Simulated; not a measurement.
# CuI: stress in a strained cell, part 2 of 2

Aim: deform CuI (zz strain of +2 %) and compute stress, forces and field gradients with LAPW, PAW and all-electron datasets made for the crystal.

DFT PBE; a database cell (COD). «Crystal datasets» are all-electron PAW datasets made for this crystal. The steps go on from the part before.

### 5 Datasets made for this crystal

Contents of input.yaml:

```yaml
crystal:
  lattice:
    - [4.3100002207, 0.0, 0.0]
    - [-2.1550001104, 3.7325696814, 0.0]
    - [0.0, 0.0, 7.2318]
  atoms:
    - { symbol: Cu, position: [0.3333333333, 0.6666666667, 0.0] }
    - { symbol: Cu, position: [0.6666666667, 0.3333333333, 0.5] }
    - { symbol: I, position: [0.3333333333, 0.6666666667, 0.385] }
    - { symbol: I, position: [0.6666666667, 0.3333333333, 0.885] }
kpoints:
  mp_grid: { grid: [11, 11, 6] }
scf:
  occupations: { method: fermi_dirac, width: 0.03 }
hamiltonian:
  xc: pbe
  pseudopotentials: { kind: all_electron, datasets: crystal }
output:
  forces: true
  stress: true
  eigenvalues: true
  efg: { contact_densities: true }
```

On the command line:

```console
dft run input.yaml --threads 1 --pin off --max-ram 4096MiB --backend cpu --events-out ev --progress --plain --runs-dir out
```

Standard output:

```text
hamiltonian.pseudopotentials.datasets: crystal makes datasets for this crystal and solves the spheres of its atoms anew in each pass: cutoff 220.0 eV, the density's 1100.0 eV; for an error of 0.50 meV an atom under PBE, 2.0 meV for the cell; an energy difference from a run of another recipe may be off by several times the error for the cell, under r2SCAN by more, where some 0.1 meV an atom stays at smaller errors; Cu in spheres of 1.376 Å, 11 of its electrons in bands, 8 on its site; I in spheres of 1.244 Å, 7 of its electrons in bands, 10 on its site; only band paths and densities of states list, in semicore columns, the levels of the semicore shells that are solved separately: 3s of Cu, 3p of Cu, 4d of I
I: output.efg is read without spin–orbit coupling, which moves field gradients at and beside such atoms by some per cent and up to a factor of two; PAW files take it under magnetization.noncollinear and magnetization.spin_orbit
Engine: dft
Pseudopotentials: kind: all_electron
Pseudopotential: Cu, paw, valence charge 19, recommended cutoff 220 eV (normal), Koelling and Harmon's equation, gaussian nucleus
Pseudopotential: I, paw, valence charge 17, recommended cutoff 220 eV (normal), Koelling and Harmon's equation, gaussian nucleus
Functional definition: PBE
  parameter kappa = 0.804
  parameter beta = 0.06672455060314922
  exchange = pbe_x(kappa = kappa, mu = beta*pi^2/3)
  correlation = pbe_c(beta = beta)
Crystal: 4 atoms, lattice volume = 116.341 Å³
Basis set: ecut = 220 eV, 881 PW (Γ), exchange–correlation on 48×48×80 points (8 copies of the dense FFT grid, shifted against one another)
Bands: 22, of which v1, the nominal top of the filled ones, is band 18 counted from 1 (17 counted from 0)
Symmetry: 12 space group operations
Space group: P63mc (ITA 186), of the structure as read, at distance tolerance 4.9e-5 Å
k-points: 64 of 726 (time reversal used)
Non-local potential: Cu, projectors of the file, l = 0: 1, l = 1: 1, l = 2: 2
Non-local potential: I, projectors of the file, l = 0: 1, l = 1: 1
PAW form: soft (Blöchl's): semilocal exchange-correlation on the pseudo side does not see the compensation charge
PAW one-centre angular grid: Cu, 590 points (default); XC on its mesh's 1925 points in the sphere
PAW one-centre angular grid: I, 110 points (default); XC on its mesh's 1825 points in the sphere
Initial density: superposition of atomic densities (neutral atoms: chi_scale 0, normalization atom)
Initial wavefunctions: pseudopotential atomic-orbital guess
Functional: x = pbe(κ = 0.804, μ = 0.2195149727645171), c = pbe(β = 0.06672455060314922)
iter 1 solved again at ethr=6.98e-3 eV; its pass at ethr=1.00e-1 eV (dr2=2.51e0 eV) is discarded
SCF iter   1: F=—  HF=-477353.133397 eV  |F-HF|=—  |Δ(HF+E_count)|=         —  Δρ=3.48e-2  dr2=1.45e0  ethr=6.98e-3  ⟨swp⟩=5.1  Hψ=8481  notcnv=0
preconditioner: auto → Resta (q_TF=auto, 2.244 Å⁻¹)  ε∞=9.8  [insulator: Δε(μ)=0.424 eV  Ē_g=6.955 eV  σ=0.030 eV  W_gap=1.00  n_scr=22 (ndim 8)  ℏωp=20.7 eV  f_vac=0.027  D(μ)=0.00/eV (n_scr^D=0)  ε∞_Penn≈9.8]
SCF iter   2: F=—  HF=-477353.187290 eV  |F-HF|=—  |Δ(HF+E_count)|=   5.39e-2  Δρ=1.28e-2  dr2=1.97e-1  ethr=4.03e-3  ⟨swp⟩=4.0  Hψ=4133  notcnv=0  defer=3
SCF iter   3: F=—  HF=-477352.900585 eV  |F-HF|=—  |Δ(HF+E_count)|=   2.87e-1  Δρ=1.30e-2  dr2=1.87e-1  ethr=5.46e-4  ⟨swp⟩=4.3  Hψ=4634  notcnv=0  defer=5
iter 4 solved again at ethr=4.84e-5 eV; its pass at ethr=5.21e-4 eV (dr2=1.74e-2 eV) is discarded
SCF iter   4: F=—  HF=-477352.869831 eV  |F-HF|=—  |Δ(HF+E_count)|=   3.08e-2  Δρ=3.69e-3  dr2=1.54e-2  ethr=4.84e-5  ⟨swp⟩=3.2  Hψ=6237  notcnv=0  defer=10
eigensolver tolerance schedule: the retry pair's looser diagonalisation over-reported the residual by 0.13 of it (diagonalisation noise at 0.15 of the residual, at the tolerance the schedule requests for it); recorded, not acted on — ethr = c·dr2/N_el stays at c = 1.0e-1
SCF iter   5: F=—  HF=-477352.869408 eV  |F-HF|=—  |Δ(HF+E_count)|=   4.23e-4  Δρ=1.43e-3  dr2=2.66e-3  ethr=4.27e-5  ⟨swp⟩=2.8  Hψ=2789  notcnv=0  defer=6
SCF iter   6: F=—  HF=-477352.871888 eV  |F-HF|=—  |Δ(HF+E_count)|=   2.48e-3  Δρ=6.86e-4  dr2=8.53e-4  ethr=7.40e-6  ⟨swp⟩=3.3  Hψ=4262  notcnv=0  defer=6
SCF iter   7: F=—  HF=-477352.872048 eV  |F-HF|=—  |Δ(HF+E_count)|=   1.60e-4  Δρ=2.95e-4  dr2=2.12e-4  ethr=2.37e-6  ⟨swp⟩=3.0  Hψ=2731  notcnv=0  defer=4
SCF iter   8: F=—  HF=-477352.872149 eV  |F-HF|=—  |Δ(HF+E_count)|=   1.01e-4  Δρ=1.55e-4  dr2=3.13e-5  ethr=5.89e-7  ⟨swp⟩=3.7  Hψ=3681  notcnv=0  defer=2
SCF iter   9: F=—  HF=-477352.872162 eV  |F-HF|=—  |Δ(HF+E_count)|=   1.28e-5  Δρ=1.08e-4  dr2=1.46e-5  ethr=8.68e-8  ⟨swp⟩=2.0  Hψ=2576  notcnv=0  defer=1
SCF iter  10: F=—  HF=-477352.872160 eV  |F-HF|=—  |Δ(HF+E_count)|=   1.08e-6  Δρ=1.25e-5  dr2=2.62e-7  ethr=4.07e-8  ⟨swp⟩=3.3  Hψ=3539  notcnv=0
SCF iter  11: F=—  HF=-477352.872161 eV  |F-HF|=—  |Δ(HF+E_count)|=   3.55e-7  Δρ=6.32e-6  dr2=5.80e-8  ethr=7.28e-10  ⟨swp⟩=3.0  Hψ=3596  notcnv=0  defer=1
SCF iter  12: F=—  HF=-477352.872194 eV  |F-HF|=—  |Δ(HF+E_count)|=   3.35e-5  Δρ=1.37e-5  dr2=7.01e-8  ethr=1.61e-10  ⟨swp⟩=4.0  Hψ=4251  notcnv=0  defer=1
SCF iter  13: F=—  HF=-477352.872199 eV  |F-HF|=—  |Δ(HF+E_count)|=   4.68e-6  Δρ=5.73e-5  dr2=4.64e-6  ethr=1.61e-10  ⟨swp⟩=5.0  Hψ=5382  notcnv=0
SCF iter  14: F=—  HF=-477352.872195 eV  |F-HF|=—  |Δ(HF+E_count)|=   4.42e-6  Δρ=6.83e-6  dr2=5.07e-8  ethr=1.61e-10  ⟨swp⟩=5.0  Hψ=5380  notcnv=0
SCF iter  15: F=-477352.872195 eV  HF=-477352.872195 eV  |F-HF|=2.34e-8  |Δ(HF+E_count)|=   5.52e-8  Δρ=2.84e-6  dr2=9.73e-9  ethr=1.41e-10  ⟨swp⟩=3.0  Hψ=3671  notcnv=0
SCF 1 converged in 15 iterations: F = -477352.872182 eV  dr2 = 9.73e-9
  Residual-converged pass: ⟨swp⟩=2.9  Hψ=2649  notcnv=0  max |occ|·‖R‖ = 6.5e-6 eV (tolerance 6.7e-6 eV)  dr2=9.82e-9  dr2_onsite=1.82e-8  max |Δocc| = 4.5e-13
SCF converged after 15 iterations
Free energy (F): -477352.872182 eV
Harris-Foulkes:  -477352.872182 eV  (|F-HF|=2.34e-8)
Internal energy: -477352.872182 eV  (E = F + TS)
E sigma→0 (E₀):  -477352.872182 eV
Past the cutoff: the bands carry plane waves up to 1.75 times it, of which those up to 1.5 times it add -0.000521 eV an atom, each by itself; the spheres take 0.000487 eV an atom off the energy for waves past 1.75 times it
By the cutoff:   a pressure is off by up to 0.008 GPa (1.2 times the spheres' own share and the shells' term, over an atom's volume, and 0.004 GPa: a bound that held against runs at twice the plane waves)
Past the cutoffs: a stress includes 0.0032 GPa for waves and charges beyond them, in addition to the slope of what the spheres take
In the spheres:  the bands' charges fall short by 4.9e-7 e at most (sound up to 1e-3), those of shells solved beside the bands by 3.0e-7 e (sound up to 5e-4)
Fermi energy:    9.216072 eV
--- Per-component energies (eV) ---
  The terms above E_closure are by the made datasets' own strengths, without shells solved beside the bands.
--- Forces (eV/Å), atoms counted from 1 ---
  atom   1  Cu     0.00000000    -0.00000000     0.14587035
  atom   2  Cu    -0.00000000     0.00000000     0.14587035
  atom   3  I     -0.00000000     0.00000000    -0.14586428
  atom   4  I      0.00000000    -0.00000000    -0.14586428
  max |Σ_I F_I| component: 1.21e-5 eV/Å
--- Stress (GPa, compression-positive) ---
       -0.407262       0.000000       0.000000
       -0.000000      -0.407262       0.000000
        0.000000       0.000000      -2.051450
  P = ⅓ Tr σ = -0.9553 GPa (-9.553 kbar)
  It holds what live shells' own plane waves past their cutoff add
--- PAW observables at the nuclei: V_zz in 10²¹ V/m², potentials from the cell's mean, atoms counted from 1 ---
  atom   1  Cu V_zz =    +1.168777   η = 0.0000   by run symmetry: allowed
            electrostatic potential = -3754.800575 V   contact ρ = 147614.655903 e/Å³
  atom   2  Cu V_zz =    +1.168777   η = 0.0000   by run symmetry: allowed
            electrostatic potential = -3754.800575 V   contact ρ = 147614.655903 e/Å³
  atom   3  I  V_zz =    -2.507500   η = 0.0000   by run symmetry: allowed
            electrostatic potential = -8887.160279 V   contact ρ = 1603731.862226 e/Å³
  atom   4  I  V_zz =    -2.507500   η = 0.0000   by run symmetry: allowed
            electrostatic potential = -8887.160279 V   contact ρ = 1603731.862226 e/Å³
--- Band table (eV; the first three rows and the last of 64) ---
  k-point 0: bands = ["-5.1859", "-4.7386", "3.4064", "5.0802", "5.0802", "5.1201", "5.1201", "5.2849", "6.8995", "6.8995", "6.9951", "6.9951", "7.0537", "8.1297", "8.1297", "8.4616", "8.6730", "8.6730", "9.7159", "10.6240"]
  k-point 1: bands = ["-5.1587", "-4.7718", "3.5175", "5.0821", "5.0821", "5.1166", "5.1166", "5.1401", "6.9075", "6.9075", "6.9906", "6.9906", "7.1024", "8.1618", "8.1618", "8.1821", "8.6321", "8.6321", "10.1100", "10.6660"]
  k-point 2: bands = ["-5.0826", "-4.8597", "3.8289", "4.7602", "5.0877", "5.0877", "5.1076", "5.1076", "6.9284", "6.9284", "6.9768", "6.9768", "7.2438", "7.7819", "8.2524", "8.2524", "8.5237", "8.5237", "10.6773", "10.7763"]
  k-point 63: bands = ["-4.5557", "-4.5557", "3.4861", "3.4861", "4.4073", "4.4073", "5.2785", "5.2785", "6.8335", "6.8335", "7.0007", "7.0007", "7.1128", "7.1128", "7.2553", "7.2553", "7.6392", "7.6392", "11.7830", "11.7830"]
```

Wall time 43 s (1 thread of Intel Xeon Platinum 8488C (Sapphire Rapids), shared host); peak memory 0.98 GiB.

This run gives: pressure -0.96 GPa; gap on the k mesh 1.04 eV; largest force 0.146 eV/Å; Vzz Cu1 1.17 (η = 0.00), I3 -2.51 (η = 0.00) (10²¹ V/m²).

### 6 Stress and forces compared

Stress (GPa, compression positive):

| method | xx | yy | zz | yz | xz | xy |
| --- | --- | --- | --- | --- | --- | --- |
| LAPW | -0.40 | -0.40 | -2.05 | 0.00 | 0.00 | 0.00 |
| PAW | -0.41 | -0.41 | -2.06 | 0.00 | 0.00 | 0.00 |
| crystal datasets | -0.41 | -0.41 | -2.05 | 0.00 | 0.00 | 0.00 |

Forces (eV/Å):

| atom | LAPW x | LAPW y | LAPW z | PAW x | PAW y | PAW z | crystal datasets x | crystal datasets y | crystal datasets z |
| --- | --- | --- | --- | --- | --- | --- | --- | --- | --- |
| Cu1 | 0.000 | 0.000 | 0.146 | 0.000 | 0.000 | 0.145 | 0.000 | 0.000 | 0.146 |
| Cu2 | 0.000 | 0.000 | 0.146 | 0.000 | 0.000 | 0.145 | 0.000 | 0.000 | 0.146 |
| I3 | 0.000 | 0.000 | -0.146 | 0.000 | 0.000 | -0.145 | 0.000 | 0.000 | -0.146 |
| I4 | 0.000 | 0.000 | -0.146 | 0.000 | 0.000 | -0.145 | 0.000 | 0.000 | -0.146 |

```
          method  pressure (GPa)  gap on the k mesh (eV)  largest force (eV/Å)  Vzz Cu1 (10²¹ V/m²)  Vzz I3 (10²¹ V/m²)  SCF cycles, all passes
            LAPW           -0.95                    1.04                 0.146                    –                   –                      11
             PAW           -0.96                    1.04                 0.145                 1.18               -2.50                       8
crystal datasets           -0.96                    1.04                 0.146                 1.17               -2.51                      15
```

### 7 Outcome

What follows sums up all 2 parts.

```
                                 quantity                                              value
                                 pressure  LAPW -0.95, PAW -0.96, crystal datasets -0.96 GPa
largest shear or deviatoric stress (LAPW)                                           1.10 GPa
```

The largest part of the stress beyond the pressure is 1.10 GPa in size, in the zz component; the atoms are carried along and not relaxed. No run of the undeformed cell stands beside it, so the pressure holds what the given cell had before the change. PAW: stress within 0.01 GPa of LAPW, forces within 1 meV/Å. Crystal datasets: stress within 0.01 GPa of LAPW, forces within 1 meV/Å. Spin-orbit coupling is left out, though the cell holds I; in elements this heavy it can shift bands and gaps by tenths of an eV.
